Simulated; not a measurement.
# Ag2PdO2 (Immm): one cell, many starting occupations, part 3 of 4

DFT+U has many self-consistent solutions. How far apart do the states of Ag2PdO2 (Immm) lie when only the starting occupations change? Cell and atoms stay fixed.

DFT r²SCAN+U (U_eff = 3 eV on Pd d), plane waves, PAW.

### 4 Random orbitals: single harmonics, first filling

File input.yaml:

```yaml
crystal:
  lattice:
    - [-1.50401966, 2.27761949, 4.94884889]
    - [1.50401966, -2.27761949, 4.94884889]
    - [1.50401966, 2.27761949, -4.94884889]
  atoms:
    - { symbol: Ag, position: [0.35758, 0.35758, 0.0] }
    - { symbol: Ag, position: [0.64242, 0.64242, 0.0] }
    - { symbol: Pd, position: [0.0, 0.0, 0.0], spin: 2.0 }
    - { symbol: O, position: [0.8627, 0.3627, 0.5] }
    - { symbol: O, position: [0.1373, 0.6373, 0.5] }
basis:
  ecutwfc: 500
  ecutrho_ratio: 4
kpoints:
  mp_grid: { grid: [7, 7, 7] }
hamiltonian:
  xc: r2scan
  hubbard:
    sites:
      - { site: 2, l: d, u_eff: 3.0, starting_ns: [{ spin: up, occupation_matrix: s2up }, { spin: down, occupation_matrix: s2down }] }
    occupation_matrices:
      s2up:
        matrix:
          - [0.97, 0.0, 0.0, 0.0, 0.0]
          - [0.0, 0.97, 0.0, 0.0, 0.0]
          - [0.0, 0.0, 0.97, 0.0, 0.0]
          - [0.0, 0.0, 0.0, 0.97, 0.0]
          - [0.0, 0.0, 0.0, 0.0, 0.97]
      s2down:
        matrix:
          - [0.02, 0.0, 0.0, 0.0, 0.0]
          - [0.0, 0.97, 0.0, 0.0, 0.0]
          - [0.0, 0.0, 0.97, 0.0, 0.0]
          - [0.0, 0.0, 0.0, 0.02, 0.0]
          - [0.0, 0.0, 0.0, 0.0, 0.97]
    ns_hold: { iters: 12 }
scf:
  occupations: { method: gaussian, width: 0.05 }
  lower_state_search: "off"
  max_iter: 150
output:
  forces: true
  stress: true
  eigenvalues: true
  populations: true
  hubbard: { sites: [{ site: 2, l: d }] }
  write_density: true
  write_potential: true
  elf: true
  volumetric_format: npy
magnetization:
  spin_polarized: true
```

The typed matrices put 0.97 on the chosen orbitals and 0.02 on the others, and are held for 12 cycles.

Launch:

```
dft run input.yaml --threads 4 --pin off --max-ram 6144MiB --backend cpu --events-out ev --progress --plain --runs-dir out
```

The program printed:

```text
Warning: RAYON_NUM_THREADS=4 ignored (pool sized by the plan → 4); use --threads N
Ag: projections on atomic orbitals take those of the free atom [Ar 3d10] 4s2 4p6 4d10 5s1, of charge +0.00 (hamiltonian.pseudopotentials.projection_atoms); the dataset's partial waves leave at most 1.2e-5 of an orbital's norm unspanned inside its sphere
Pd: projections on atomic orbitals take those of the free atom [Ar 3d10] 4s2 4p6 4d10, of charge +0.00 (hamiltonian.pseudopotentials.projection_atoms); the dataset's partial waves leave at most 1.0e-5 of an orbital's norm unspanned inside its sphere
O: projections on atomic orbitals take those of the free atom [He] 2s2 2p4, of charge +0.00 (hamiltonian.pseudopotentials.projection_atoms); the dataset's partial waves leave at most 1.9e-8 of an orbital's norm unspanned inside its sphere
Engine: dft, aarch64-unknown-linux-gnu
Pseudopotentials: kind: paw
Pseudopotential: Ag, paw, valence charge 19, recommended cutoff 500 eV (meta_gga), Ag.paw
Pseudopotential: Pd, paw, valence charge 18, recommended cutoff 500 eV (meta_gga), Pd.paw
Pseudopotential: O, paw, valence charge 6, recommended cutoff 500 eV (meta_gga), O.paw
Functional definition: r2SCAN
  parameter k0 = 0.174
  parameter k1 = 0.065
  parameter a1 = 4.9479
  exchange = r2scan_x(k0 = k0, k1 = k1, a1 = a1)
  correlation = r2scan_c
Crystal: 5 atoms, lattice volume = 67.811 Å³
Basis set: ecut = 500 eV, 1739 PW (Γ), exchange–correlation on 180×180×180 points (64 copies of the dense FFT grid, shifted against one another)
Bands: 42, of which v1, the nominal top of the filled ones, is band 34 counted from 1 (33 counted from 0)
Symmetry: 8 space group operations
Space group: Immm (ITA 71), of the structure as read, at distance tolerance 4.1e-5 Å
Magnetic group: BNS 71.533 (UNI 631), of the structure as read, at distance tolerance 4.1e-5 Å
k-points: 64 of 343
Non-local potential: Ag, projectors of the file, l = 0: 3, l = 1: 2, l = 2: 2, l = 3: 1
Non-local potential: Pd, projectors of the file, l = 0: 2, l = 1: 2, l = 2: 2, l = 3: 1
Non-local potential: O, projectors of the file, l = 0: 2, l = 1: 2, l = 2: 1
PAW form: soft (Blöchl's): semilocal exchange-correlation on the pseudo side does not see the compensation charge
PAW frozen core: Ag, regenerated for the run's functional (the file was generated under x = pbe(κ = 0.804, μ = 0.2195149727645171), c = pbe(β = 0.06672455060314922))
PAW frozen core: Pd, regenerated for the run's functional (the file was generated under x = pbe(κ = 0.804, μ = 0.2195149727645171), c = pbe(β = 0.06672455060314922))
PAW frozen core: O, regenerated for the run's functional (the file was generated under x = pbe(κ = 0.804, μ = 0.2195149727645171), c = pbe(β = 0.06672455060314922))
PAW one-centre angular grid: Ag, 590 points (default); XC on 160 Gauss nodes
PAW one-centre angular grid: Pd, 590 points (default); XC on 160 Gauss nodes
PAW one-centre angular grid: O, 302 points (default); XC on 160 Gauss nodes
Initial density: superposition of atomic densities (chi_scale 0.1, normalization cell, long waves kept (reshape's long-wave potential 0.06 eV rms))
Starting moments: Σ|m| = 2 μB on 1 of 5 sites
Initial wavefunctions: pseudopotential atomic-orbital guess
Functional: x = r2scan, c = r2scan; τ floored in thin density (d = 2e-4 eV/Å³)
SCF iter   1: F=—  HF=-23328.445421 eV  |F-HF|=—  |Δ(HF+E_count)|=         —  Δρ=1.02e-1 (↑1.02e-1 ↓8.63e-2)  dr2=3.80e1  dr2_τ=3.03e-1  dr2_m=5.67e-1  M=1.662 μB ∫|m|=1.777 μB  β_m=0.30  ethr=3.10e-3  ⟨swp⟩=5.9  Hψ=18485  notcnv=0  defer=6
preconditioner: auto → Resta (q_TF=auto, 2.730 Å⁻¹)  ε∞=6.8  [insulator: Δε(μ)=0.081 eV  Ē_g=12.386 eV  σ=0.050 eV  W_gap=0.66  n_scr=20 (ndim 8)  ℏωp=29.9 eV  f_vac=0.000  D(μ)=0.54/eV (n_scr^D=0)  ε∞_Penn≈6.8]
spin=Collinear: Resta preconditioning applied to the charge; magnetization (m = ρ↑ − ρ↓) channel mixes plain (no charge-response kernel on spin).
SCF iter   2: F=—  HF=-23323.232985 eV  |F-HF|=—  |Δ(HF+E_count)|=    5.21e0  Δρ=4.27e-2 (↑4.27e-2 ↓4.00e-2)  dr2=3.53e0  dr2_τ=1.72e-1  dr2_m=5.00e-1  M=1.026 μB ∫|m|=1.220 μB  β_m=0.30  ethr=3.10e-3  ⟨swp⟩=3.0  Hψ=11825  notcnv=0  defer=343  κ⁻¹=1.0e0(r=1)
preconditioner: auto → Kerker (q_TF=auto, 2.730 Å⁻¹)  [metal: Δε(μ)=0.024 eV  Ē_g=12.072 eV  σ=0.050 eV  W_gap=0.26  n_scr=20 (ndim 8)  ℏωp=29.9 eV  f_vac=0.000  D(μ)=2.43/eV (n_scr^D=20)]
spin=Collinear: Kerker preconditioning applied to the charge; magnetization (m = ρ↑ − ρ↓) channel mixes plain (no charge-response kernel on spin).
SCF iter   3: F=—  HF=-23322.899450 eV  |F-HF|=—  |Δ(HF+E_count)|=   3.34e-1  Δρ=3.34e-2 (↑2.72e-2 ↓3.34e-2)  dr2=9.45e-1  dr2_τ=2.14e-2  dr2_m=3.96e-1  M=0.849 μB ∫|m|=1.040 μB  β_m=0.30  ethr=3.10e-3  ⟨swp⟩=2.1  Hψ=7111  notcnv=0  defer=323  κ⁻¹=1.7e-2(r=2)
SCF iter   4: F=—  HF=-23322.858229 eV  |F-HF|=—  |Δ(HF+E_count)|=   4.12e-2  Δρ=2.74e-2 (↑2.07e-2 ↓2.74e-2)  dr2=2.00e-1  dr2_τ=1.10e-2  dr2_m=3.11e-1  M=0.693 μB ∫|m|=0.891 μB  β_m=0.30  ethr=1.39e-3  ⟨swp⟩=2.3  Hψ=6995  notcnv=0  defer=315  κ⁻¹=5.5e-4(r=3)
SCF iter   5: F=—  HF=-23322.911099 eV  |F-HF|=—  |Δ(HF+E_count)|=   5.29e-2  Δρ=2.12e-2 (↑2.04e-2 ↓2.12e-2)  dr2=2.95e-2  dr2_τ=5.92e-3  dr2_m=2.57e-1  M=0.513 μB ∫|m|=0.761 μB  β_m=0.30  ethr=2.95e-4  ⟨swp⟩=2.3  Hψ=9915  notcnv=0  defer=314  κ⁻¹=8.4e-6(r=4)
SCF iter   6: F=—  HF=-23322.967010 eV  |F-HF|=—  |Δ(HF+E_count)|=   5.59e-2  Δρ=2.06e-2 (↑1.77e-2 ↓2.06e-2)  dr2=3.03e-2  dr2_τ=4.42e-3  dr2_m=2.18e-1  M=0.357 μB ∫|m|=0.643 μB  β_m=0.30  ethr=4.33e-5  ⟨swp⟩=2.8  Hψ=8744  notcnv=0  defer=314  κ⁻¹=8.3e-6(r=5)
SCF iter   7: F=—  HF=-23323.010002 eV  |F-HF|=—  |Δ(HF+E_count)|=   4.30e-2  Δρ=1.60e-2 (↑1.60e-2 ↓1.42e-2)  dr2=4.42e-3  dr2_τ=2.45e-3  dr2_m=1.40e-1  M=0.299 μB ∫|m|=0.605 μB  β_m=0.30  ethr=4.33e-5  ⟨swp⟩=2.0  Hψ=8425  notcnv=0  defer=315  κ⁻¹=7.4e-6(r=6)
SCF iter   8: F=—  HF=-23323.040727 eV  |F-HF|=—  |Δ(HF+E_count)|=   3.07e-2  Δρ=1.45e-2 (↑1.19e-2 ↓1.45e-2)  dr2=1.30e-2  dr2_τ=1.91e-3  dr2_m=1.05e-1  M=0.227 μB ∫|m|=0.550 μB  β_m=0.30  ethr=6.50e-6  ⟨swp⟩=2.4  Hψ=9657  notcnv=0  defer=315  κ⁻¹=5.7e-6(r=7)
SCF iter   9: F=—  HF=-23323.059901 eV  |F-HF|=—  |Δ(HF+E_count)|=   1.92e-2  Δρ=1.07e-2 (↑9.64e-3 ↓1.07e-2)  dr2=2.61e-3  dr2_τ=9.39e-4  dr2_m=6.35e-2  M=0.202 μB ∫|m|=0.526 μB  β_m=0.49  ethr=6.50e-6  ⟨swp⟩=2.1  Hψ=8416  notcnv=0  defer=314
Mixer restart at iter 9: flushing history
spin-set hold released at iteration 9 (site moments contracting): the magnetisation degrees of freedom join the quasi-Newton model from the next iteration; the mixer history was flushed
[... 17 lines left out ...]
SCF iter  25: F=-23326.091995 eV  HF=-23326.091995 eV  |F-HF|=1.60e-7  |Δ(HF+E_count)|=   2.53e-7  Δρ=9.62e-6 (↑9.62e-6 ↓8.58e-6)  dr2=9.34e-8  dr2_τ=2.63e-9  dr2_m=1.52e-8  M=-0.000 μB ∫|m|=0.000 μB  β_m=0.30  ethr=1.47e-10  ⟨swp⟩=11.6  Hψ=35655  notcnv=0  κ⁻¹=6.6e-7(r=8)
iter 26 did not close the SCF: its close was put off for a magnetic moment that had not settled (scf_convergence_deferred on its scf_iter line)
SCF iter  26: F=-23326.091996 eV  HF=-23326.091995 eV  |F-HF|=9.96e-9  |Δ(HF+E_count)|=   1.82e-7  Δρ=2.75e-6 (↑2.75e-6 ↓2.12e-6)  dr2=1.09e-8  dr2_τ=1.34e-10  dr2_m=9.79e-10  M=0.000 μB ∫|m|=0.000 μB  β_m=0.30  ethr=1.37e-10  ⟨swp⟩=5.1  Hψ=30266  notcnv=0  κ⁻¹=9.4e-7(r=8)
iter 27 did not close the SCF: its close was put off for a magnetic moment that had not settled (scf_convergence_deferred on its scf_iter line)
SCF iter  27: F=-23326.091996 eV  HF=-23326.091996 eV  |F-HF|=8.66e-9  |Δ(HF+E_count)|=   2.91e-9  Δρ=2.08e-6 (↑2.08e-6 ↓1.48e-6)  dr2=4.54e-9  dr2_τ=7.45e-11  dr2_m=5.79e-10  M=0.000 μB ∫|m|=0.000 μB  β_m=0.30  ethr=1.60e-11  ⟨swp⟩=4.9  Hψ=26298  notcnv=0  κ⁻¹=4.5e-7(r=8)
iter 28 did not close the SCF: its close was put off for a magnetic moment that had not settled (scf_convergence_deferred on its scf_iter line)
SCF iter  28: F=-23326.091996 eV  HF=-23326.091996 eV  |F-HF|=4.55e-10  |Δ(HF+E_count)|=   9.76e-9  Δρ=8.44e-7 (↑8.44e-7 ↓7.83e-7)  dr2=8.04e-10  dr2_τ=1.70e-11  dr2_m=1.87e-10  M=0.000 μB ∫|m|=0.000 μB  β_m=0.30  ethr=6.68e-12  ⟨swp⟩=4.2  Hψ=26304  notcnv=0  κ⁻¹=1.5e-7(r=8)
iter 29 did not close the SCF: its close was put off for a magnetic moment that had not settled (scf_convergence_deferred on its scf_iter line)
SCF iter  29: F=-23326.091996 eV  HF=-23326.091996 eV  |F-HF|=1.24e-10  |Δ(HF+E_count)|=  6.18e-10  Δρ=5.21e-7 (↑5.14e-7 ↓5.21e-7)  dr2=2.43e-10  dr2_τ=5.47e-12  dr2_m=1.02e-10  M=0.000 μB ∫|m|=0.000 μB  β_m=0.30  ethr=1.18e-12  ⟨swp⟩=3.8  Hψ=24107  notcnv=0  κ⁻¹=1.2e-6(r=8)
SCF iter  30: F=-23326.091996 eV  HF=-23326.091996 eV  |F-HF|=2.18e-11  |Δ(HF+E_count)|=  2.26e-10  Δρ=2.89e-7 (↑2.61e-7 ↓2.89e-7)  dr2=8.23e-11  dr2_τ=1.53e-12  dr2_m=3.01e-11  M=0.000 μB ∫|m|=0.000 μB  ethr=1.00e-12  ⟨swp⟩=3.6  Hψ=23185  notcnv=0
WARN: the starting moments were not kept: the SCF closed with an absolute magnetisation of 1.1e-5 μB, where they sum to 2 μB in size (1 site). That is at most 0.1 of that sum. Measured as dr2_m measures the in/out step, that magnetisation stands 3.2e-11 eV from none, at or under the dr2_threshold of 1.0e-7 eV: it is no larger than a step whose dr2_m would equal this threshold. The system may hold no moment; this SCF shows only that its start led to no more than that. To try another start: raise the starting moments (crystal.atoms[].spin, magnetization.per_species, magnetization.initial_magnetization, or on a non-collinear deck that types none of these the spinor_matrix: blocks that start its atoms; where the total moment is fixed, keep their sum and leave initial_magnetization as it is; typed ones take the place of any that the run laid by itself, positive ones on a crystal's lanthanoids without a Hubbard term where scf.initial_density.shell_occupations: [] is typed) or, if the notice of its spin-set hold's release reads "site moments contracting" or "site moments show no strong build", lengthen the hold (scf.mixing.spin_hold: { on: { confirm: 4 } }). Each may lead to a state that holds a moment. A second SCF, from the converged charge density, with the starting moments and any scf.initial_density.shell_occupations laid on it anew, would have followed, and was not run: the deck does not ask for one (magnetization.retry_lost_moments is false, the default). To let it run, set magnetization.retry_lost_moments: true and run the deck again, where that key's refused combinations let it; where memory then withholds it, that run's warning says so.
SCF 1 converged in 30 iterations: F = -23326.091996 eV  dr2 = 8.23e-11
this state was not tested for a lower state beside it, because the mixer in use, unlike msr1, does not test its closes by its own steps (another_mixer; see scf.mixing.algorithm and scf.lower_state_search)
SCF converged after 30 iterations
Magnetization: 0.0000 μB (34.0000 up, 34.0000 down)
Absolute magnetization: 0.0000 μB (∫|ρ↑−ρ↓|, with the PAW one-centre terms)
Spin contamination: 0.0000 ħ² per cell (⟨S²⟩ above its minimum at these occupations)
Per-site moments (μB) at R_I (Å): [(4.2536622654550105e-7, 0.9397505633904368), (4.253662265370241e-7, 0.9397505633904368), (-2.342860641289842e-6, 0.8361478637294997), (2.255953229388437e-6, 0.8361478637294997), (2.255953229551116e-6, 0.8361478637294997)]
Free energy (F): -23326.091996 eV
Harris-Foulkes:  -23326.091996 eV  (|F-HF|=2.18e-11)
Internal energy: -23326.091995 eV  (E = F + TS)
E sigma→0 (E₀):  -23326.091995 eV
Entropy (-TS):   -0.000000 eV (-0.000 meV/atom)
Fermi energy:    13.784296 eV
--- Per-component energies (eV) ---
  E_band       = -816.883904
  E_kinetic    = 1919.839047
  E_local      = -7457.128071  (includes V_loc(G=0)·N_el)
  E_nonlocal   = 482.041327
  E_hartree    = 3212.483056
  E_xc         = -660.037723
  E_vxc        = -962.812332  (∫ρ·V_xc dr)
  E_hubbard    = 1.050501  (on-site DFT+U / exact-exchange correction)
  E_vhub       = -11.037563  (the Hubbard potential's part of the band-sum identity)
  E_paw        = -11939.732626  (= ΣΔE_a)
  E_vpaw       = -1280.200753  (= ΣTr[D̂ρ^β])
  E_aug_tail   = 0.002235  (compensation charges beyond the density's cutoff)
  E_vtau       = 67.446391  (kinetic-family band-sum trace: ∫τ·v_τ [+ j·A + Jᵃ·Aᵃ] dr)
  E_ewald      = -8883.075152
  E_core_change = -1.534590  (= ΣΔE_core)
  E_smearing   = -0.000000  (= −TS)
  E_closure    = 0.000000  (closes the sum)
  Σ components = -23326.091996   (vs F -23326.091996, Δ=0.00e0)
--- Specified on-site occupations, and those of the state reported ---
  electrons in the specified blocks: 7.8000 specified, 8.7590 found
  site 2 (l=d) ↓: largest change of an orbital's occupation 0.9709; electrons 2.9500 specified, 4.3795 found; spectral distance 1.0037
  site 2 (l=d) ↑: largest change of an orbital's occupation 0.4814; electrons 4.8500 specified, 4.3795 found; spectral distance 0.4874
--- Forces (eV/Å), atoms counted from 1 ---
  atom   1  Ag     0.00000000     0.00000000    -0.08008900
  atom   2  Ag     0.00000000     0.00000000     0.08008900
  atom   3  Pd     0.00000000     0.00000000     0.00000000
  atom   4  O      0.00000000     0.00000000    -0.50306744
  atom   5  O      0.00000000     0.00000000     0.50306744
  max |Σ_I F_I| component: 1.11e-16 eV/Å
--- Stress (GPa, compression-positive) ---
        3.107832       0.000000       0.000000
        0.000000      -0.998172       0.000000
        0.000000       0.000000       3.373321
  P = ⅓ Tr σ = 1.8277 GPa (18.277 kbar)
--- Band table (eV; the first three rows and the last of 128) ---
  k-point 0 ↑: bands = ["-79.4989", "-79.4936", "-73.0788", "-42.1852", "-42.1612", "-42.1585", "-42.1327", "-42.1305", "-42.1187", "-38.1782", "-38.1454", "-37.5426", "-6.2053", "-5.3163", "6.2600", "7.7415", "7.8428", "8.7683", "9.0420", "9.3475", "9.5478", "9.8310", "10.1677", "10.2693", "10.4431", "10.4910", "10.9409", "10.9461", "11.0263", "11.1868", "11.4125", "11.4327", "11.8472", "12.4589", "13.9067", "16.2794", "18.2146", "20.5290", "21.3271", "23.4470", "24.6175", "24.8768"]
  k-point 1 ↑: bands = ["-79.4982", "-79.4935", "-73.0771", "-42.1836", "-42.1717", "-42.1685", "-42.1312", "-42.1304", "-42.1182", "-38.1979", "-38.1423", "-37.5413", "-6.0467", "-5.3530", "6.5779", "7.6983", "7.7981", "8.2844", "9.0000", "9.2941", "9.5018", "9.6986", "10.0858", "10.1016", "10.1346", "10.5950", "10.8075", "10.9045", "11.0584", "11.1236", "11.8813", "11.9548", "11.9866", "12.6289", "14.7225", "15.9212", "18.6418", "19.7741", "22.1961", "23.0064", "24.9765", "25.5971"]
  k-point 2 ↑: bands = ["-79.4976", "-79.4925", "-73.0741", "-42.1955", "-42.1911", "-42.1801", "-42.1300", "-42.1277", "-42.1174", "-38.2413", "-38.1354", "-37.5382", "-5.6750", "-5.4365", "7.0645", "7.5438", "7.6629", "7.9249", "8.0138", "9.2947", "9.3349", "9.7113", "9.9966", "10.0234", "10.4075", "10.6780", "10.7986", "10.8500", "11.1288", "11.3877", "11.9468", "12.3252", "12.8004", "12.8847", "15.6981", "15.8968", "19.5919", "20.2830", "22.1925", "22.7051", "23.3838", "24.3802"]
  k-point 63 ↓: bands = ["-79.4984", "-79.4936", "-73.0771", "-42.1784", "-42.1733", "-42.1666", "-42.1361", "-42.1252", "-42.1231", "-38.1980", "-38.1424", "-37.5412", "-5.9490", "-5.4978", "6.9012", "7.5923", "8.2234", "8.5166", "8.8503", "9.0482", "9.6006", "9.6862", "10.0206", "10.2434", "10.2575", "10.5923", "10.6241", "10.8507", "11.1653", "11.1766", "11.5124", "11.5511", "12.1091", "12.3140", "14.8623", "15.9695", "17.1913", "21.1387", "22.1682", "25.3413", "25.6632", "26.2084"]
Occupation matrices written to <dir>
--- Löwdin populations: 5 sites ---
  site symbol       q [e]    m [muB]
     0     Ag     18.4501    -0.0000
     1     Ag     18.4501    -0.0000
     2     Pd     16.7572    -0.0000
     3      O      6.9689     0.0000
     4      O      6.9689     0.0000
  spilling = 0.005951 (of n_electrons = 68.000000)
--- Occupation matrices: 1 shell (run DFT+U table (all-electron-ortho-atomic); ε = 2.51e-4) ---
  Pd2 d_4D: site group D2h (mmm)
  Pd2 d_4D up     Tr n = 4.3795  λ = 0.489 0.907 0.991 0.996 0.997  [xz 1.00 B2g(1.00) | x2-y2 0.83 Ag(1.00) | z2 0.83 Ag(1.00) | xy 1.00 B1g(1.00) | yz 1.00 B3g(1.00)]
  Pd2 d_4D dn     Tr n = 4.3795  λ = 0.489 0.907 0.991 0.996 0.997  [xz 1.00 B2g(1.00) | x2-y2 0.83 Ag(1.00) | z2 0.83 Ag(1.00) | xy 1.00 B1g(1.00) | yz 1.00 B3g(1.00)]
  specified occupation → Pd2 d_4D up: matrix, ‖Δ‖_F = 0.4874, Tr Δ = +0.4705, displaced = 0.3095, d_λ = 0.4874; orbital distance = 0.0000
  specified occupation → Pd2 d_4D dn: matrix, ‖Δ‖_F = 1.4007, Tr Δ = -1.4295, displaced = 1.1961, d_λ = 1.0037; orbital distance = 1.4142
  Tr n, λ and their labels are of the run-group-symmetrised matrices; stabiliser: 16 of 16 elements of G0×{1,Θ} (closed), max defect 3.3e-6 at τ = 5.3e-5
```

Wall time 46 s (4 threads of Arm Neoverse V1, shared host); peak memory 1.2 GiB.

Result: a gap on the mesh of 0.25 eV, pressure 1.8 GPa, no moment over 0.05 μB in any sphere, largest force component 0.50 eV/Å, 8 symmetry operations imposed. The program reports that the typed filling wasn't kept.

How the shells are filled (orbitals counted by the eigenvalues of the occupation matrices):

```tsv
shell	channel	electrons	over 0.8	0.2 to 0.8	under 0.2
Pd 4d (atom 3)	up	4.38	4	1	0
Pd 4d (atom 3)	down	4.38	4	1	0
```

Axes a, b and c in the maps are those of this run's conventional cell (a, b, c = 3.008, 4.555, 9.898 Å).

Density in a lattice plane of the grid's cell (edges 3.01 and 9.90 Å, at 0.000 of the third edge), which holds Ag and Pd and O.

Ten even steps from '0' (0.06 e/Å³) to '9' (19.56 e/Å³):
```
42000002
00012100
00023200
00000000
00000000
31000001
96100016
53000003
00000000
00000000
00000000
53000003
96100016
31000001
00000000
00000000
00023200
00012100
42000002
75100015
```
Columns run along the first of these edges and rows up along the second, over one cell in 8 and 20 even steps from the bottom left corner. Atoms in the plane (fractional): Ag at (0.00, 0.36), Ag at (0.00, 0.64), Pd at (0.00, 0.00), O at (0.50, 0.86), O at (0.50, 0.14).

ELF in the same plane.

Values, 12 rows by 6 columns:
```
0.52 0.18 0.70 0.75 0.70 0.18
0.04 0.34 0.80 0.63 0.80 0.34
0.23 0.13 0.11 0.31 0.11 0.13
0.77 0.58 0.27 0.08 0.27 0.58
0.56 0.46 0.21 0.10 0.21 0.46
0.13 0.12 0.10 0.09 0.10 0.12
0.56 0.46 0.21 0.10 0.21 0.46
0.77 0.58 0.27 0.08 0.27 0.58
0.23 0.13 0.11 0.31 0.11 0.13
0.04 0.34 0.80 0.63 0.80 0.34
0.52 0.18 0.70 0.75 0.70 0.18
0.20 0.60 0.26 0.07 0.26 0.60
```
Columns run along the first of these edges and rows up along the second, over one cell in 6 and 12 even steps from the bottom left corner. Atoms in the plane (fractional): Ag at (0.00, 0.36), Ag at (0.00, 0.64), Pd at (0.00, 0.00), O at (0.50, 0.86), O at (0.50, 0.14).

Both are smooth fields of the valence electrons: close to the nuclei they are not physical.

Maxima of ELF outside the ion cores: 0.85 in the shell around O, 0.6 Å from O; 0.82 on the O–Pd line, 0.7 Å from O.

(Part 3 of 4 ends here.)
